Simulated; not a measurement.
Runs of the program on CuO2. The structure is orthorhombic, space group Cmcm (No. 63). Conventional cell: a = 2.825 Å, b = 10.421 Å, c = 4.343 Å, α = 90.00°, β = 90.00°, γ = 90.00°. Around Cu (site symmetry m2m) lie 4 O at 1.86 to 1.90 Å. O (site symmetry m2m) has 2 Cu at 1.90 Å as nearest neighbours. Around O (site symmetry m2m) lie 2 Cu at 1.86 Å. The cell comes from a database or a generator and needn't be the stable form of this composition.

```csv
task,level,cell,cutoff (eV),points for each segment of the path,gap on the mesh (eV),pressure (GPa),relaxed volume (Å³/atom),largest force (eV/Å)
band structure,LDA,as given,420,14,none,-14.9,-,(c)
band structure,r2SCAN,as given,500,14,none,(b),-,0.56
band structure,PBE,as given,420,14,none,-1.7,-,0.25
relaxation of cell and atoms,r2SCAN,relaxed,500,-,none,0.0,9.68,-
relaxation of cell and atoms,LDA,relaxed,420,-,none,0.0,8.77,-
relaxation of cell and atoms,PBE,relaxed,420,-,none,0.0,(a),-
```

Alike in all rows: potentials or basis built-in PAW; no spin polarisation; k mesh 10 × 10 × 6; smearing fermi-dirac 0.05 eV.

Estimate the missing entries.

(a) 10.46; (b) -9.3; (c) 0.79.

Caveats: the run has no spin polarisation; semilocal functionals often make such compounds metallic where correlation or magnetic order opens a gap, which also shifts bond lengths; the PAW data sets come from PBE, with cores solved anew for the run's functional, which leaves a small shift of forces and pressure (some runs); the plane-wave basis is chosen anew once the cell has moved, so the energies of steps on either side of that aren't comparable (some runs); the volume moved by over 15 % (some runs).

A gap of «none» marks a metal or a gap under the smearing width.

Wall-clock times with 6 atoms in the input: PBE band structure, 19 s; LDA band structure, 27 s; r2SCAN band structure, 40 s; PBE cell relaxation, 2.1 min; r2SCAN cell relaxation, 3.1 min; LDA cell relaxation, 3.8 min. They ran on 2 threads of Arm Neoverse V1. Launch command: `dft run input.yaml --threads 2 --pin off --max-ram 5632MiB --backend cpu --events-out ev --progress --plain --runs-dir out`. The times give a sense of scale, and aren't a controlled comparison. The hosts were shared, so the times are rough. The program was a development build.
